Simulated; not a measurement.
**C3H6BF: single points with varied inputs**

How do the results and run time of C3H6BF respond when the settings are drawn wide?

Program: an electronic-structure code, Gaussian basis. Level of theory: the settings change from run to run. These are calculated values, not measurements.

**1. The molecule**

An earlier PBE0-D4 in a triple-zeta def2 set relaxation fixed the geometry.

SMILES `C=C(F)BC`, 11 atoms, charge 0, spin multiplicity 1.

Atoms are counted from 1 here; the program's logs count them from 0.

Bond lengths: C1–C2 1.332 Å, C1–H6 1.081 Å, C1–H7 1.084 Å, C2–F3 1.354 Å, C2–B4 1.549 Å, B4–C5 1.554 Å, B4–H8 1.198 Å, C5–H9 1.097 Å, C5–H10 1.097 Å, C5–H11 1.091 Å. Angles: C2–C1–H6 119.5°, C2–C1–H7 121.9°, H6–C1–H7 118.5°, C1–C2–F3 117.4°, C1–C2–B4 126.2°, F3–C2–B4 116.3°, C2–B4–C5 123.6°, C2–B4–H8 117.0°, C5–B4–H8 119.3°, B4–C5–H9 109.2°, B4–C5–H10 109.0°, B4–C5–H11 116.6°, H9–C5–H10 104.5°, H9–C5–H11 108.5°, H10–C5–H11 108.4°.

**2. wB97X-V/x2c-TZVPPall**

in.yaml reads:

```yaml
crystal:
  periodic: [false, false, false]
  atoms:
    - {symbol: C, position_ang: [-0.170429, 1.725404, 0.358837]}
    - {symbol: C, position_ang: [0.097975, 0.960167, -0.697427]}
    - {symbol: F, position_ang: [0.314878, 1.582640, -1.880000]}
    - {symbol: B, position_ang: [0.185906, -0.586657, -0.709030]}
    - {symbol: C, position_ang: [-0.024764, -1.470161, 0.551795]}
    - {symbol: H, position_ang: [-0.348872, 1.263709, 1.319732]}
    - {symbol: H, position_ang: [-0.216798, 2.806265, 0.287152]}
    - {symbol: H, position_ang: [0.432827, -1.109949, -1.758033]}
    - {symbol: H, position_ang: [-0.821443, -2.197764, 0.354341]}
    - {symbol: H, position_ang: [0.871629, -2.082329, 0.711873]}
    - {symbol: H, position_ang: [-0.255509, -0.948325, 1.481359]}
basis:
  gaussian: {orbitals: x2c-TZVPPall}
hamiltonian: {xc: {name: wB97X-V}}
output: {forces: true}
```

Started as:

```bash
dft run in.yaml --threads 4 --pin off --events-out ev --progress --plain --max-ram 10444MiB
```

The log of the run, shortened:

```text
Functional definition: wB97X-V
  name "wB97X-V"
  cite "Mardirossian & Head-Gordon, Phys. Chem. Chem. Phys. 16, 9904 (2014) doi:10.1039/C3CP54374A"
  cite "Becke, J. Chem. Phys. 107, 8554 (1997) doi:10.1063/1.475007"
  cite "Vydrov & Van Voorhis, J. Chem. Phys. 133, 244103 (2010) doi:10.1063/1.3521275"
[...]
      + integral(e_c_pw_opposite_spin*poly(b97_u_opposite, cos0, cos1)) + vv10(b, c)
1220 factors; their error is unknown
316 factors; integrals over basis functions are off by at most 8.8e-6 eV
[...]
mean field -6605.72383741 eV, -242.7558735044 hartree, gradient 1.2e-5 eV, S^2 0.000000; 0 other end points of the search recorded, 0 dependent functions left out
[...]
reference -6605.72383538 eV, -242.7558734298 hartree; 19, 19 occupied and 220, 220 virtual orbitals, 1220 factors
Total energy: -6605.72383538 eV, -242.7558734298 hartree
Relativity: scalar
Atom 0 at    -0.170429     1.725404     0.358837 Å, force     0.004004    -0.028706    -0.011573 eV/Å
Atom 1 at     0.097975     0.960167    -0.697427 Å, force    -0.078183     0.110972     0.337038 eV/Å
Atom 2 at     0.314878     1.582640    -1.880000 Å, force     0.057237     0.149683    -0.311329 eV/Å
Atom 3 at     0.185906    -0.586657    -0.709030 Å, force     0.042676    -0.125053    -0.169017 eV/Å
Atom 4 at    -0.024764    -1.470161     0.551795 Å, force    -0.022081    -0.140510     0.155830 eV/Å
Atom 5 at    -0.348872     1.263709     1.319732 Å, force    -0.004289    -0.003961     0.020079 eV/Å
Atom 6 at    -0.216798     2.806265     0.287152 Å, force     0.002784     0.017501    -0.015386 eV/Å
Atom 7 at     0.432827    -1.109949    -1.758033 Å, force     0.003104    -0.006380    -0.012411 eV/Å
Atom 8 at    -0.821443    -2.197764     0.354341 Å, force    -0.012380     0.008004    -0.004500 eV/Å
Atom 9 at     0.871629    -2.082329     0.711873 Å, force     0.010504     0.009466     0.000202 eV/Å
Atom 10 at    -0.255509    -0.948325     1.481359 Å, force    -0.003376     0.008985     0.011066 eV/Å
Dipole moment:    -0.077284    -0.106460     0.396476 e Å
```

It took 3.8 s on 4 threads of Intel Xeon 6975P-C, shared host; peak memory 0.74 GiB.

Largest force 0.363 eV/Å, dipole 2.01 D.

**3. r2SCANh/ANO-RCC-VTZP**

This run has charge -1, multiplicity 2, restricted open-shell orbitals, D3(BJ) with three-body dispersion, high accuracy.

in.yaml: that of step 2 with these lines changed.

```diff
@@ -15,4 +15,7 @@
 basis:
-  gaussian: {orbitals: x2c-TZVPPall}
-hamiltonian: {xc: {name: wB97X-V}}
+  gaussian: {orbitals: ANO-RCC-VTZP}
+total_charge: -1
+magnetization: {spin_polarized: false, initial_magnetization: 1}
+hamiltonian: {xc: {name: r2SCANh}, dispersion: d3bjatm}
+accuracy: high
 output: {forces: true}
```

Launched as before.

The log of the run, shortened:

```text
Functional definition: r2SCANh
  name "r2SCANh"
  cite "Bursch, Neugebauer, Ehlert & Grimme, J. Chem. Phys. 156, 134105 (2022) doi:10.1063/5.0086040"
  cite "Furness, Kaplan, Ning, Perdew & Sun, J. Phys. Chem. Lett. 11, 8208 (2020) doi:10.1021/acs.jpclett.0c02405"
  cite "Furness, Kaplan, Ning, Perdew & Sun, J. Phys. Chem. Lett. 11, 9248 (2020) doi:10.1021/acs.jpclett.0c03077"
  parent r2scan
[...]
4554 factors; integrals over basis functions are off by at most 3.2e-9 eV
[...]
mean field -6604.14138146 eV, -242.6977193209 hartree, gradient 5.7e-8 eV, S^2 0.750000; 3 other end points of the search recorded, 0 dependent functions left out
[...]
reference -6604.14139171 eV, -242.6977196976 hartree; 20, 19 occupied and 214, 215 virtual orbitals, 4554 factors
Total energy: -6604.19654392 eV, -242.6997465039 hartree
Relativity: scalar
[...]
Atom 1 at     0.097975     0.960167    -0.697427 Å, force     0.151372    -3.242777     0.126917 eV/Å
Atom 2 at     0.314878     1.582640    -1.880000 Å, force     0.153117     0.871330    -0.964906 eV/Å
Atom 3 at     0.185906    -0.586657    -0.709030 Å, force     0.074274     1.705194    -0.856294 eV/Å
Atom 4 at    -0.024764    -1.470161     0.551795 Å, force     0.003767    -0.725498     0.275317 eV/Å
Atom 5 at    -0.348872     1.263709     1.319732 Å, force     0.007793     0.073267    -0.063535 eV/Å
Atom 6 at    -0.216798     2.806265     0.287152 Å, force    -0.015094     0.043782     0.068124 eV/Å
Atom 7 at     0.432827    -1.109949    -1.758033 Å, force     0.080979    -0.229734    -0.310651 eV/Å
Atom 8 at    -0.821443    -2.197764     0.354341 Å, force    -0.120211    -0.069252     0.238516 eV/Å
Atom 9 at     0.871629    -2.082329     0.711873 Å, force     0.013938    -0.064891     0.273900 eV/Å
Atom 10 at    -0.255509    -0.948325     1.481359 Å, force    -0.010893     0.017817     0.030371 eV/Å
Dipole moment:    -0.056095     0.170332     0.227549 e Å
```

Wall time 2 min (4 threads of Intel Xeon 6975P-C, shared host); peak memory 2.4 GiB.

Largest force 3.249 eV/Å.

**4. B97/STO-3G**

Set apart from the defaults: atoms shaken by 0.08 Å, a grid of angular degree 47.

in.yaml reads:

```yaml
crystal:
  periodic: [false, false, false]
  atoms:
    - {symbol: C, position_ang: [-0.294955, 1.651825, 0.372871]}
    - {symbol: C, position_ang: [0.116987, 0.953349, -0.807369]}
    - {symbol: F, position_ang: [0.236460, 1.527748, -1.853831]}
    - {symbol: B, position_ang: [0.288868, -0.626367, -0.734564]}
    - {symbol: C, position_ang: [-0.018404, -1.428643, 0.559912]}
    - {symbol: H, position_ang: [-0.488759, 1.268458, 1.299135]}
    - {symbol: H, position_ang: [-0.054959, 2.740053, 0.237294]}
    - {symbol: H, position_ang: [0.387465, -1.004234, -1.660589]}
    - {symbol: H, position_ang: [-0.915281, -2.102732, 0.351027]}
    - {symbol: H, position_ang: [0.856156, -2.055633, 0.607308]}
    - {symbol: H, position_ang: [-0.294657, -0.924733, 1.530276]}
basis:
  gaussian: {orbitals: STO-3G, final_grid: {core_spheres: 20, valence_spheres: 16, degree: 47}}
hamiltonian: {xc: {name: B97}}
output: {forces: true}
```

The command is unchanged.

The log of the run, shortened:

```text
Functional definition: B97
  name "B97"
  cite "Becke, J. Chem. Phys. 107, 8554 (1997) doi:10.1063/1.475007"
[...]
      + integral(e_c_pw_opposite_spin*poly(b97_u_opposite, cos0, cos1, cos2))
432 factors; integrals over basis functions are off by at most 8.2e-5 eV
[...]
mean field -6510.89318359 eV, -239.2709112552 hartree, gradient 3.4e-5 eV, S^2 0.000000; 0 other end points of the search recorded, 0 dependent functions left out
[...]
reference -6510.89319772 eV, -239.2709117744 hartree; 19, 19 occupied and 12, 12 virtual orbitals, 432 factors
Total energy: -6510.89319772 eV, -239.2709117744 hartree
Atom 0 at    -0.294955     1.651825     0.372871 Å, force     2.935514     2.256313    -6.314130 eV/Å
Atom 1 at     0.116987     0.953349    -0.807369 Å, force    -2.556610    -7.063125    14.476044 eV/Å
Atom 2 at     0.236460     1.527748    -1.853831 Å, force     1.813352     6.811581   -11.648026 eV/Å
Atom 3 at     0.288868    -0.626367    -0.734564 Å, force    -2.734860     5.306977     6.562999 eV/Å
Atom 4 at    -0.018404    -1.428643     0.559912 Å, force    -2.108467    -0.364650    -0.068135 eV/Å
Atom 5 at    -0.488759     1.268458     1.299135 Å, force    -0.478822    -1.584960     3.165155 eV/Å
Atom 6 at    -0.054959     2.740053     0.237294 Å, force    -1.222631    -0.443788     0.799891 eV/Å
Atom 7 at     0.387465    -1.004234    -1.660589 Å, force     1.466243    -4.011828    -7.059898 eV/Å
Atom 8 at    -0.915281    -2.102732     0.351027 Å, force     1.226370     0.423794     0.027508 eV/Å
Atom 9 at     0.856156    -2.055633     0.607308 Å, force     0.698028    -1.158374     1.107860 eV/Å
Atom 10 at    -0.294657    -0.924733     1.530276 Å, force     0.961884    -0.171940    -1.049268 eV/Å
Dipole moment:     0.067741    -0.006441     0.064681 e Å
```

Run time: 0.45 s. Hardware: 4 threads of Intel Xeon 6975P-C, shared host.

Largest force 16.309 eV/Å, dipole 0.45 D.

**5. B97M-V/6-31G**

Options: a grid of angular degree 23.

in.yaml reads:

```yaml
crystal:
  periodic: [false, false, false]
  atoms:
    - {symbol: C, position_ang: [-0.170429, 1.725404, 0.358837]}
    - {symbol: C, position_ang: [0.097975, 0.960167, -0.697427]}
    - {symbol: F, position_ang: [0.314878, 1.582640, -1.880000]}
    - {symbol: B, position_ang: [0.185906, -0.586657, -0.709030]}
    - {symbol: C, position_ang: [-0.024764, -1.470161, 0.551795]}
    - {symbol: H, position_ang: [-0.348872, 1.263709, 1.319732]}
    - {symbol: H, position_ang: [-0.216798, 2.806265, 0.287152]}
    - {symbol: H, position_ang: [0.432827, -1.109949, -1.758033]}
    - {symbol: H, position_ang: [-0.821443, -2.197764, 0.354341]}
    - {symbol: H, position_ang: [0.871629, -2.082329, 0.711873]}
    - {symbol: H, position_ang: [-0.255509, -0.948325, 1.481359]}
basis:
  gaussian: {orbitals: 6-31G, final_grid: {core_spheres: 8, valence_spheres: 7, degree: 23}}
hamiltonian: {xc: {name: B97M-V}}
output: {forces: true}
```

Same command.

The log of the run, shortened:

```text
Functional definition: B97M-V
  name "B97M-V"
  cite "Mardirossian & Head-Gordon, J. Chem. Phys. 142, 074111 (2015) doi:10.1063/1.4907719"
  cite "Becke, J. Chem. Phys. 107, 8554 (1997) doi:10.1063/1.475007"
  cite "Vydrov & Van Voorhis, J. Chem. Phys. 133, 244103 (2010) doi:10.1063/1.3521275"
  # Of w^i u^j: cxij and so on, Table III.
[...]
  gx(w, u) = cx00 + cx01*u + cx02*u^2 + (cx10 + cx11*u)*w
  gss(w, u) = css00 + css02*u^2 + css10*w + (css32*w^3 + css42*w^4)*u^2
  gos(w, u) = cos00 + cos01*u + cos03*u^3 + cos10*w + cos32*w^3*u^2
[...]
      + integral(e_c_pw_mod_opposite_spin*gos(b97_w_opposite, b97_u_opposite)) + vv10(b, c)
774 factors; integrals over basis functions are off by at most 2.5e-4 eV
[...]
mean field -6599.12157511 eV, -242.5132448399 hartree, gradient 1.8e-5 eV, S^2 0.000000; 0 other end points of the search recorded, 0 dependent functions left out
[...]
Atom 1 at     0.097975     0.960167    -0.697427 Å, force    -0.186297    -1.355953     1.229139 eV/Å
Atom 2 at     0.314878     1.582640    -1.880000 Å, force     0.324604     0.900487    -1.763914 eV/Å
Atom 3 at     0.185906    -0.586657    -0.709030 Å, force    -0.004329     0.162480    -0.027551 eV/Å
Atom 4 at    -0.024764    -1.470161     0.551795 Å, force     0.022494    -0.072560    -0.062848 eV/Å
Atom 5 at    -0.348872     1.263709     1.319732 Å, force     0.001818     0.106350    -0.039007 eV/Å
Atom 6 at    -0.216798     2.806265     0.287152 Å, force    -0.012248    -0.091415     0.084334 eV/Å
Atom 7 at     0.432827    -1.109949    -1.758033 Å, force     0.011355    -0.026098    -0.044246 eV/Å
Atom 8 at    -0.821443    -2.197764     0.354341 Å, force    -0.013693    -0.002597     0.044327 eV/Å
Atom 9 at     0.871629    -2.082329     0.711873 Å, force    -0.006956    -0.005988     0.045958 eV/Å
Atom 10 at    -0.255509    -0.948325     1.481359 Å, force    -0.006298     0.002902     0.025307 eV/Å
Dipole moment:    -0.086790    -0.106777     0.443684 e Å
```

Wall time 0.7 s (4 threads of Intel Xeon 6975P-C, shared host).

Largest force 2.007 eV/Å, dipole 2.23 D.

**6. B3LYP/cc-pVTZ**

This run has multiplicity 3, D4 dispersion, high accuracy.

in.yaml: that of step 5 with these lines changed.

```diff
@@ -15,4 +15,6 @@
 basis:
-  gaussian: {orbitals: 6-31G, final_grid: {core_spheres: 8, valence_spheres: 7, degree: 23}}
-hamiltonian: {xc: {name: B97M-V}}
+  gaussian: {orbitals: cc-pVTZ}
+magnetization: {spin_polarized: true, initial_magnetization: 2}
+hamiltonian: {xc: {name: B3LYP}, dispersion: d4}
+accuracy: high
 output: {forces: true}
```

Same command.

The log of the run, shortened:

```text
Functional definition: B3LYP
  name "B3LYP"
  cite "Stephens, Devlin, Chabalowski & Frisch, J. Phys. Chem. 98, 11623 (1994) doi:10.1021/j100096a001"
  cite "Becke, Phys. Rev. A 38, 3098 (1988) doi:10.1103/PhysRevA.38.3098"
  cite "Lee, Yang & Parr, Phys. Rev. B 37, 785 (1988) doi:10.1103/PhysRevB.37.785"
  cite "Vosko, Wilk & Nusair, Can. J. Phys. 58, 1200 (1980) doi:10.1139/p80-159"
[...]
4212 factors; integrals over basis functions are off by at most 2.2e-8 eV
[...]
mean field -6600.61255608 eV, -242.5680373800 hartree, gradient 5.8e-8 eV, S^2 2.005262; 0 other end points of the search recorded, 0 dependent functions left out
[...]
reference -6600.61259854 eV, -242.5680389406 hartree; 20, 18 occupied and 214, 216 virtual orbitals, 4212 factors
Total energy: -6600.90015666 eV, -242.5786065064 hartree
Atom 0 at    -0.170429     1.725404     0.358837 Å, force    -1.426338     5.193547     5.333695 eV/Å
Atom 1 at     0.097975     0.960167    -0.697427 Å, force     1.590989    -6.160405    -5.859583 eV/Å
Atom 2 at     0.314878     1.582640    -1.880000 Å, force    -0.204333     0.268496     0.880674 eV/Å
Atom 3 at     0.185906    -0.586657    -0.709030 Å, force     0.125830     0.770761    -0.819856 eV/Å
Atom 4 at    -0.024764    -1.470161     0.551795 Å, force    -0.009453    -0.202218     0.147873 eV/Å
Atom 5 at    -0.348872     1.263709     1.319732 Å, force     0.013475     0.118707    -0.097026 eV/Å
Atom 6 at    -0.216798     2.806265     0.287152 Å, force    -0.014518    -0.101517     0.098699 eV/Å
Atom 7 at     0.432827    -1.109949    -1.758033 Å, force    -0.016061     0.126369     0.055769 eV/Å
Atom 8 at    -0.821443    -2.197764     0.354341 Å, force    -0.011633     0.029553     0.105708 eV/Å
Atom 9 at     0.871629    -2.082329     0.711873 Å, force    -0.039407     0.023890     0.103611 eV/Å
Atom 10 at    -0.255509    -0.948325     1.481359 Å, force    -0.008552    -0.067183     0.050435 eV/Å
Dipole moment:    -0.098534     0.318338     0.383689 e Å
```

It took 11 s on 4 threads of Intel Xeon 6975P-C, shared host; peak memory 1.8 GiB.

Largest force 8.650 eV/Å, dipole 2.44 D, ⟨S²⟩ 2.005.

**7. BCCD(T)/def2-mTZVPP**

Set apart from the defaults: atoms shaken by 0.08 Å, high accuracy, the search for lower states set to full.

in.yaml reads:

```yaml
crystal:
  periodic: [false, false, false]
  atoms:
    - {symbol: C, position_ang: [-0.289315, 1.646518, 0.518082]}
    - {symbol: C, position_ang: [-0.022343, 0.965898, -0.691356]}
    - {symbol: F, position_ang: [0.434879, 1.488860, -1.887821]}
    - {symbol: B, position_ang: [0.206861, -0.624929, -0.602715]}
    - {symbol: C, position_ang: [-0.070514, -1.464429, 0.411317]}
    - {symbol: H, position_ang: [-0.406085, 1.193005, 1.467538]}
    - {symbol: H, position_ang: [-0.121822, 2.773189, 0.264739]}
    - {symbol: H, position_ang: [0.398261, -1.088395, -1.690212]}
    - {symbol: H, position_ang: [-0.821058, -2.322018, 0.493155]}
    - {symbol: H, position_ang: [0.903063, -1.892264, 0.812977]}
    - {symbol: H, position_ang: [-0.150193, -0.822126, 1.429191]}
basis:
  gaussian: {orbitals: def2-mTZVPP}
hamiltonian: {xc: {name: HF}}
correlation: {method: bccd_t}
accuracy: high
scf: {lower_state_search: full}
```

Same command.

The log of the run, shortened:

```text
Functional definition: HF
  name "HF"
  cite "Fock, Z. Phys. 61, 126 (1930) doi:10.1007/BF01340294"
  parent pbe
[...]
2911 factors; integrals over basis functions are off by at most 2.7e-8 eV
[...]
mean field -6562.71464697 eV, -241.1753149085 hartree, gradient 1.3e-8 eV, S^2 0.000000; 0 other end points of the search recorded, 0 dependent functions left out; unrestricted orbitals would lower it
5 core orbitals not correlated: weight in the atoms' cores, before any rotation towards them, 1.000 or more for the frozen orbitals, at most 0.000 for the correlated occupied ones
reference -6562.71464697 eV, -241.1753149085 hartree; 14, 14 occupied and 111, 111 virtual orbitals, 2911 factors
second order -19.97357818 eV of doubles, -0.00000000 eV of singles
cycle   1  -20.37472174 eV  change   -4.0e-1 eV  update   1.1e-1
[...]
cycle  24  -21.05260312 eV  change    1.5e-9 eV  update   1.2e-9
perturbative correction -0.87062489 eV, -0.0319948744 hartree
Total energy: -6584.63787498 eV, -241.9809786775 hartree
```

It took 20 s on 4 threads of Intel Xeon 6975P-C, shared host; peak memory 2.5 GiB.

**8. CAM-B3LYP/def2-SVP**

Options: charge +1, multiplicity 2, restricted open-shell orbitals, finite nuclei, D3(BJ) dispersion.

in.yaml reads:

```yaml
crystal:
  periodic: [false, false, false]
  atoms:
    - {symbol: C, position_ang: [-0.170429, 1.725404, 0.358837]}
    - {symbol: C, position_ang: [0.097975, 0.960167, -0.697427]}
    - {symbol: F, position_ang: [0.314878, 1.582640, -1.880000]}
    - {symbol: B, position_ang: [0.185906, -0.586657, -0.709030]}
    - {symbol: C, position_ang: [-0.024764, -1.470161, 0.551795]}
    - {symbol: H, position_ang: [-0.348872, 1.263709, 1.319732]}
    - {symbol: H, position_ang: [-0.216798, 2.806265, 0.287152]}
    - {symbol: H, position_ang: [0.432827, -1.109949, -1.758033]}
    - {symbol: H, position_ang: [-0.821443, -2.197764, 0.354341]}
    - {symbol: H, position_ang: [0.871629, -2.082329, 0.711873]}
    - {symbol: H, position_ang: [-0.255509, -0.948325, 1.481359]}
basis:
  gaussian: {orbitals: def2-SVP, nuclear_model: gaussian}
total_charge: 1
magnetization: {spin_polarized: false, initial_magnetization: 1}
hamiltonian: {xc: {name: CAM-B3LYP}, dispersion: d3bj}
output: {forces: true}
```

Launched as before.

The log of the run, shortened:

```text
Functional definition: CAM-B3LYP
  name "CAM-B3LYP"
  cite "Yanai, Tew & Handy, Chem. Phys. Lett. 393, 51 (2004) doi:10.1016/j.cplett.2004.06.011"
  cite "Iikura, Tsuneda, Yanai & Hirao, J. Chem. Phys. 115, 3540 (2001) doi:10.1063/1.1383587"
  cite "Becke, Phys. Rev. A 38, 3098 (1988) doi:10.1103/PhysRevA.38.3098"
  cite "Lee, Yang & Parr, Phys. Rev. B 37, 785 (1988) doi:10.1103/PhysRevB.37.785"
  cite "Vosko, Wilk & Nusair, Can. J. Phys. 58, 1200 (1980) doi:10.1139/p80-159"
[...]
  # Exact exchange under (alpha + beta erf(omega r))/r, Becke's under what is left of 1/r.
[...]
1020 factors; integrals over basis functions are off by at most 1.6e-3 eV
283 factors; integrals over basis functions are off by at most 1.3e-5 eV
[...]
mean field -6582.87600170 eV, -241.9162310289 hartree, gradient 2.4e-5 eV, S^2 0.750000; 4 other end points of the search recorded, 0 dependent functions left out
[...]
Atom 1 at     0.097975     0.960167    -0.697427 Å, force     1.196594    -0.148692    -5.589437 eV/Å
Atom 2 at     0.314878     1.582640    -1.880000 Å, force    -0.530401    -1.083001     2.793159 eV/Å
Atom 3 at     0.185906    -0.586657    -0.709030 Å, force     0.137244    -2.556129     0.044886 eV/Å
Atom 4 at    -0.024764    -1.470161     0.551795 Å, force     0.005968     1.029211    -0.340088 eV/Å
Atom 5 at    -0.348872     1.263709     1.319732 Å, force    -0.085070    -0.225570     0.461665 eV/Å
Atom 6 at    -0.216798     2.806265     0.287152 Å, force    -0.021358     0.523721    -0.038792 eV/Å
Atom 7 at     0.432827    -1.109949    -1.758033 Å, force     0.005513     0.212682    -0.095588 eV/Å
Atom 8 at    -0.821443    -2.197764     0.354341 Å, force    -0.178540    -0.252393    -0.142005 eV/Å
Atom 9 at     0.871629    -2.082329     0.711873 Å, force     0.253046    -0.225423    -0.047443 eV/Å
Atom 10 at    -0.255509    -0.948325     1.481359 Å, force    -0.068525     0.034258     0.317823 eV/Å
Dipole moment:    -0.142985     0.389708     0.572244 e Å
```

Wall time 1.5 s (4 threads of Intel Xeon 6975P-C, shared host); peak memory 0.32 GiB.

Largest force 5.718 eV/Å.

(Continued in part 2 of 2.)
